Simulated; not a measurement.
# Sc2SnS: properties of a relaxed candidate, part 3 of 3

The task, for Sc2SnS: see whether it has a gap, which orbitals make up the states near it and how charge is shared, tighten the relaxation and test it by its phonons.

DFT PBE, scalar-relativistic, plane waves, PAW.

**5. Phonons on a q mesh**

File input.yaml:

```yaml
crystal:
  lattice:
    - [3.5419323359, 0.0, 0.0]
    - [-1.7709661679, 3.0674033814, 0.0]
    - [0.0, 0.0, 7.7506086623]
  atoms:
    - { symbol: Sc, position: [0.0, 0.0, 0.2909653461] }
    - { symbol: Sc, position: [0.0, 0.0, 0.7090346539] }
    - { symbol: Sn, position: [0.3333333333, 0.6666666667, 0.0] }
    - { symbol: S, position: [0.6666666667, 0.3333333333, 0.5] }
basis:
  ecutwfc: 420
kpoints:
  mp_grid: { grid: [18, 18, 6] }
hamiltonian:
  xc: pbe
scf:
  occupations: { method: fermi_dirac, width: 0.15 }
output:
  eigenvalues: true
phonons:
  method: dfpt
  eigenvectors: true
  qmesh: [2, 2, 1]
  temperatures: { t_max: 1000, t_step: 100 }
  qpath:
    path:
      - [[0.0, 0.0, 0.0], [0.5, 0.0, 0.0], [0.33333333, 0.33333333, 0.0], [0.0, 0.0, 0.0], [0.0, 0.0, 0.5], [0.5, 0.0, 0.5], [0.33333333, 0.33333333, 0.5], [0.0, 0.0, 0.5]]
      - [[0.5, 0.0, 0.5], [0.5, 0.0, 0.0]]
      - [[0.33333333, 0.33333333, 0.5], [0.33333333, 0.33333333, 0.0]]
    npoints: 8
```

Run with:

```sh
> dft run input.yaml --threads 1 --pin off --max-ram 2560MiB --backend cpu --events-out ev --progress --plain --runs-dir out
```

Output:

```text
Warning: RAYON_NUM_THREADS=1 ignored (pool sized by the plan → 1); use --threads N
band count auto-derived: 27 (N_el = 42.0; filled up to band 21; 26 by the electrons, moments and atoms)
Engine: dft, x86_64-unknown-linux-gnu
Pseudopotentials: kind: paw
Pseudopotential: Sc, paw, valence charge 11, recommended cutoff 420 eV (normal), Sc.paw
Pseudopotential: Sn, paw, valence charge 14, recommended cutoff 420 eV (normal), Sn.paw
Pseudopotential: S, paw, valence charge 6, recommended cutoff 420 eV (normal), S.paw
Functional definition: PBE
  parameter kappa = 0.804
  parameter beta = 0.06672455060314922
  exchange = pbe_x(kappa = kappa, mu = beta*pi^2/3)
  correlation = pbe_c(beta = beta)
Crystal: 4 atoms, lattice volume = 84.207 Å³
Basis set: ecut = 420 eV, 1627 PW (Γ), exchange–correlation on 48×48×108 points (8 copies of the dense FFT grid, shifted against one another)
Bands: 27, of which v1, the nominal top of the filled ones, is band 21 counted from 1 (20 counted from 0)
Symmetry: 12 space group operations
k-points: 148 of 1944 (time reversal used)
Non-local potential: Sc, projectors of the file, l = 0: 3, l = 1: 2, l = 2: 3, l = 3: 1
Non-local potential: Sn, projectors of the file, l = 0: 2, l = 1: 2, l = 2: 2, l = 3: 2
Non-local potential: S, projectors of the file, l = 0: 2, l = 1: 2, l = 2: 2
PAW form: soft (Blöchl's): semilocal exchange-correlation on the pseudo side does not see the compensation charge
PAW one-centre angular grid: Sc, 590 points (default); XC on 64 Gauss nodes
PAW one-centre angular grid: Sn, 590 points (default); XC on 64 Gauss nodes
PAW one-centre angular grid: S, 110 points (default); XC on 64 Gauss nodes
Initial density: superposition of atomic densities (neutral atoms: chi_scale 0, normalization atom), corrected by the library's trained network
Initial wavefunctions: pseudopotential atomic-orbital guess
Functional: x = pbe(κ = 0.804, μ = 0.2195149727645171), c = pbe(β = 0.06672455060314922)
SCF iter   1: F=—  HF=-11202.793796 eV  |F-HF|=—  |Δ(HF+E_count)|=         —  Δρ=4.14e-3  dr2=4.78e-2  ethr=1.77e-3  ⟨swp⟩=5.7  Hψ=18097  notcnv=0
preconditioner: auto → Kerker (q_TF=auto, 2.430 Å⁻¹)  [metal: Δε(μ)=0.002 eV  Ē_g=6.666 eV  σ=0.150 eV  W_gap=0.00  n_scr=22 (ndim 8)  ℏωp=16.2 eV  f_vac=0.000  D(μ)=2.77/eV (n_scr^D=24)]
SCF iter   2: F=—  HF=-11202.788759 eV  |F-HF|=—  |Δ(HF+E_count)|=   5.04e-3  Δρ=2.37e-3  dr2=1.89e-2  ethr=1.14e-4  ⟨swp⟩=1.0  Hψ=5181  notcnv=0
SCF iter   3: F=—  HF=-11202.786473 eV  |F-HF|=—  |Δ(HF+E_count)|=   2.29e-3  Δρ=5.01e-4  dr2=9.48e-4  ethr=4.49e-5  ⟨swp⟩=2.0  Hψ=4555  notcnv=0
SCF iter   4: F=—  HF=-11202.786335 eV  |F-HF|=—  |Δ(HF+E_count)|=   1.38e-4  Δρ=1.79e-4  dr2=5.45e-5  ethr=2.26e-6  ⟨swp⟩=2.0  Hψ=4577  notcnv=0
SCF iter   5: F=—  HF=-11202.786329 eV  |F-HF|=—  |Δ(HF+E_count)|=   6.40e-6  Δρ=3.98e-5  dr2=1.98e-6  ethr=1.30e-7  ⟨swp⟩=2.0  Hψ=4911  notcnv=0
SCF iter   6: F=—  HF=-11202.786331 eV  |F-HF|=—  |Δ(HF+E_count)|=   2.20e-6  Δρ=9.55e-6  dr2=1.06e-7  ethr=4.71e-9  ⟨swp⟩=2.2  Hψ=5748  notcnv=0
SCF iter   7: F=—  HF=-11202.786331 eV  |F-HF|=—  |Δ(HF+E_count)|=   4.41e-9  Δρ=2.86e-6  dr2=1.27e-8  ethr=2.52e-10  ⟨swp⟩=2.9  Hψ=7282  notcnv=0
SCF iter   8: F=—  HF=-11202.786331 eV  |F-HF|=—  |Δ(HF+E_count)|=  2.80e-10  Δρ=1.03e-6  dr2=2.86e-9  ethr=3.02e-11  ⟨swp⟩=2.0  Hψ=5974  notcnv=0
SCF iter   9: F=—  HF=-11202.786331 eV  |F-HF|=—  |Δ(HF+E_count)|=  6.00e-11  Δρ=3.74e-7  dr2=2.01e-10  ethr=6.81e-12  ⟨swp⟩=2.5  Hψ=5922  notcnv=0
SCF iter  10: F=—  HF=-11202.786331 eV  |F-HF|=—  |Δ(HF+E_count)|=  3.09e-11  Δρ=1.17e-7  dr2=1.83e-11  ethr=1.00e-12  ⟨swp⟩=2.6  Hψ=5929  notcnv=0
SCF iter  11: F=-11202.786331 eV  HF=-11202.786331 eV  |F-HF|=3.64e-12  |Δ(HF+E_count)|=  3.64e-12  Δρ=3.94e-8  dr2=1.07e-12  ethr=1.00e-12  ⟨swp⟩=5.2  Hψ=15641  notcnv=0
the search or the solves at the SCF's close seem to have found levels that the self-consistency loop had missed (the run counts 2). By its estimate they hold 2.01e-10 electrons. The energies and the density leave them out; if the run goes on with those levels, later outputs use occupations computed again with them
SCF 1 converged in 11 iterations: F = -11202.786331 eV  dr2 = 1.07e-12
phonons: the bands overlap, so this run is a metal and interpolates without the dipole-dipole term. If the crystal is really an insulator or semiconductor, its LO-TO splitting is missing
NSCF: frozen V_eff on 148 k-points
NSCF: frozen V_eff on 524 k-points
DFPT response loops at q = (0, 0, 0) (fractional): preconditioner auto → Kerker (q_TF=auto, 2.430 Å⁻¹) (partly filled bands, converged f_vac=0.000); β = 1.00, the filter's whole step (`scf.mixing.beta` (0.50) is not read by the response loops under this deck's `scf.mixing.preconditioner`; to damp them name `kerker` or `kerker_dos`, under which they read `scf.mixing.beta`, and type it under 1.00, their step now; both keys bind the ground state too); Broyden in place of MSR1
the response loops of the zone centre start from zero, take more passes and end by a threshold: the memory limit or budget leaves too little room for the subspace of the ground state's own states beside the solves, or none could be made (phonons.method)
NSCF: frozen V_eff on 1048 k-points
DFPT response loops at q = (0, -0.5, 0) (fractional): mixed as the last ones told, above
phonons.qmesh, q = [0.0000, -0.5000, 0.0000]: its response loops start from zero, take more passes and end by a threshold: the memory limit or budget leaves too little room for the subspace of the ground state's own states beside the solves, or none could be made (phonons.method)
```

It took 38 min on 1 thread of Intel Xeon at 2.50GHz (Skylake/Cascade Lake), shared host.

Time ran out before the run ended; nothing from it is used below.

**6. Phonons at the zone centre**

Changes to input.yaml since step 5:

```diff
@@ -23,9 +23 @@
   eigenvectors: true
-  qmesh: [2, 2, 1]
-  temperatures: { t_max: 1000, t_step: 100 }
-  qpath:
-    path:
-      - [[0.0, 0.0, 0.0], [0.5, 0.0, 0.0], [0.33333333, 0.33333333, 0.0], [0.0, 0.0, 0.0], [0.0, 0.0, 0.5], [0.5, 0.0, 0.5], [0.33333333, 0.33333333, 0.5], [0.0, 0.0, 0.5]]
-      - [[0.5, 0.0, 0.5], [0.5, 0.0, 0.0]]
-      - [[0.33333333, 0.33333333, 0.5], [0.33333333, 0.33333333, 0.0]]
-    npoints: 8
```

Run with:

```sh
> dft run input.yaml --threads 1 --pin off --max-ram 2560MiB --backend cpu --events-out ev --progress --plain --runs-dir out
```

Output:

```text
Warning: RAYON_NUM_THREADS=1 ignored (pool sized by the plan → 1); use --threads N
band count auto-derived: 27 (N_el = 42.0; filled up to band 21; 26 by the electrons, moments and atoms)
[... 10 set-up lines as earlier in the session ...]
Crystal: 4 atoms, lattice volume = 84.207 Å³
Basis set: ecut = 420 eV, 1627 PW (Γ), exchange–correlation on 48×48×108 points (8 copies of the dense FFT grid, shifted against one another)
Bands: 27, of which v1, the nominal top of the filled ones, is band 21 counted from 1 (20 counted from 0)
[... 1 set-up line as earlier in the session ...]
k-points: 524 of 1944 (irreducible under 2 space group operations, time reversal used)
[... 10 set-up lines as earlier in the session ...]
SCF iter   1: F=—  HF=-11202.793789 eV  |F-HF|=—  |Δ(HF+E_count)|=         —  Δρ=4.14e-3  dr2=4.78e-2  ethr=1.77e-3  ⟨swp⟩=5.8  Hψ=64087  notcnv=0
preconditioner: auto → Kerker (q_TF=auto, 2.430 Å⁻¹)  [metal: Δε(μ)=0.002 eV  Ē_g=6.666 eV  σ=0.150 eV  W_gap=0.00  n_scr=22 (ndim 8)  ℏωp=16.2 eV  f_vac=0.000  D(μ)=2.77/eV (n_scr^D=24)]
SCF iter   2: F=—  HF=-11202.788757 eV  |F-HF|=—  |Δ(HF+E_count)|=   5.03e-3  Δρ=2.37e-3  dr2=1.89e-2  ethr=1.14e-4  ⟨swp⟩=1.0  Hψ=18347  notcnv=0
SCF iter   3: F=—  HF=-11202.786470 eV  |F-HF|=—  |Δ(HF+E_count)|=   2.29e-3  Δρ=5.00e-4  dr2=9.44e-4  ethr=4.49e-5  ⟨swp⟩=2.0  Hψ=16129  notcnv=0
SCF iter   4: F=—  HF=-11202.786332 eV  |F-HF|=—  |Δ(HF+E_count)|=   1.38e-4  Δρ=1.79e-4  dr2=5.45e-5  ethr=2.25e-6  ⟨swp⟩=2.0  Hψ=16209  notcnv=0
SCF iter   5: F=—  HF=-11202.786325 eV  |F-HF|=—  |Δ(HF+E_count)|=   6.89e-6  Δρ=3.98e-5  dr2=1.98e-6  ethr=1.30e-7  ⟨swp⟩=2.0  Hψ=17447  notcnv=0
SCF iter   6: F=—  HF=-11202.786331 eV  |F-HF|=—  |Δ(HF+E_count)|=   5.38e-6  Δρ=9.61e-6  dr2=1.06e-7  ethr=4.72e-9  ⟨swp⟩=2.2  Hψ=20501  notcnv=0
SCF iter   7: F=—  HF=-11202.786331 eV  |F-HF|=—  |Δ(HF+E_count)|=   4.72e-9  Δρ=2.91e-6  dr2=1.29e-8  ethr=2.53e-10  ⟨swp⟩=2.9  Hψ=25640  notcnv=0
SCF iter   8: F=—  HF=-11202.786331 eV  |F-HF|=—  |Δ(HF+E_count)|=  3.11e-10  Δρ=1.04e-6  dr2=2.93e-9  ethr=3.07e-11  ⟨swp⟩=2.0  Hψ=21049  notcnv=0
SCF iter   9: F=—  HF=-11202.786331 eV  |F-HF|=—  |Δ(HF+E_count)|=  6.18e-11  Δρ=3.76e-7  dr2=2.03e-10  ethr=6.97e-12  ⟨swp⟩=2.4  Hψ=20483  notcnv=0
SCF iter  10: F=—  HF=-11202.786331 eV  |F-HF|=—  |Δ(HF+E_count)|=  3.27e-11  Δρ=1.18e-7  dr2=1.86e-11  ethr=1.00e-12  ⟨swp⟩=2.6  Hψ=20796  notcnv=0
SCF iter  11: F=-11202.786331 eV  HF=-11202.786331 eV  |F-HF|=0.00e0  |Δ(HF+E_count)|=    0.00e0  Δρ=4.00e-8  dr2=1.12e-12  ethr=1.00e-12  ⟨swp⟩=5.2  Hψ=55542  notcnv=0
the search or the solves at the SCF's close seem to have found levels that the self-consistency loop had missed (the run counts 6). By its estimate they hold 2.01e-10 electrons. The energies and the density leave them out; if the run goes on with those levels, later outputs use occupations computed again with them
SCF 1 converged in 11 iterations: F = -11202.786331 eV  dr2 = 1.12e-12
DFPT response loops at Γ: preconditioner auto → Kerker (q_TF=auto, 2.430 Å⁻¹) (partly filled bands, converged f_vac=0.000); β = 1.00, the filter's whole step (`scf.mixing.beta` (0.50) is not read by the response loops under this deck's `scf.mixing.preconditioner`; to damp them name `kerker` or `kerker_dos`, under which they read `scf.mixing.beta`, and type it under 1.00, their step now; both keys bind the ground state too); Broyden in place of MSR1
the response loops of the zone centre start from zero, take more passes and end by a threshold: the memory limit or budget leaves too little room for the subspace of the ground state's own states beside the solves, or none could be made (phonons.method)
```

Wall time 13 min (1 thread of Intel Xeon at 2.50GHz (Skylake/Cascade Lake), shared host).

Time ran out before the run ended; nothing from it is used below.

**7. What came out**

The summary covers parts 1 to 3.

| quantity | value |
| --- | --- |
| gap | none (metal) |
| states at the Fermi level | 4.52 per eV per cell |
| Bader charges | Sc +1.39, Sn -1.22, S -1.55 e |

It comes out metallic. Of the projected weight within 0.25 eV of the Fermi level, the largest part is Sc 3d (87 %). Bader charges reach 1.5 e, so charge transfer in this metal is strong.
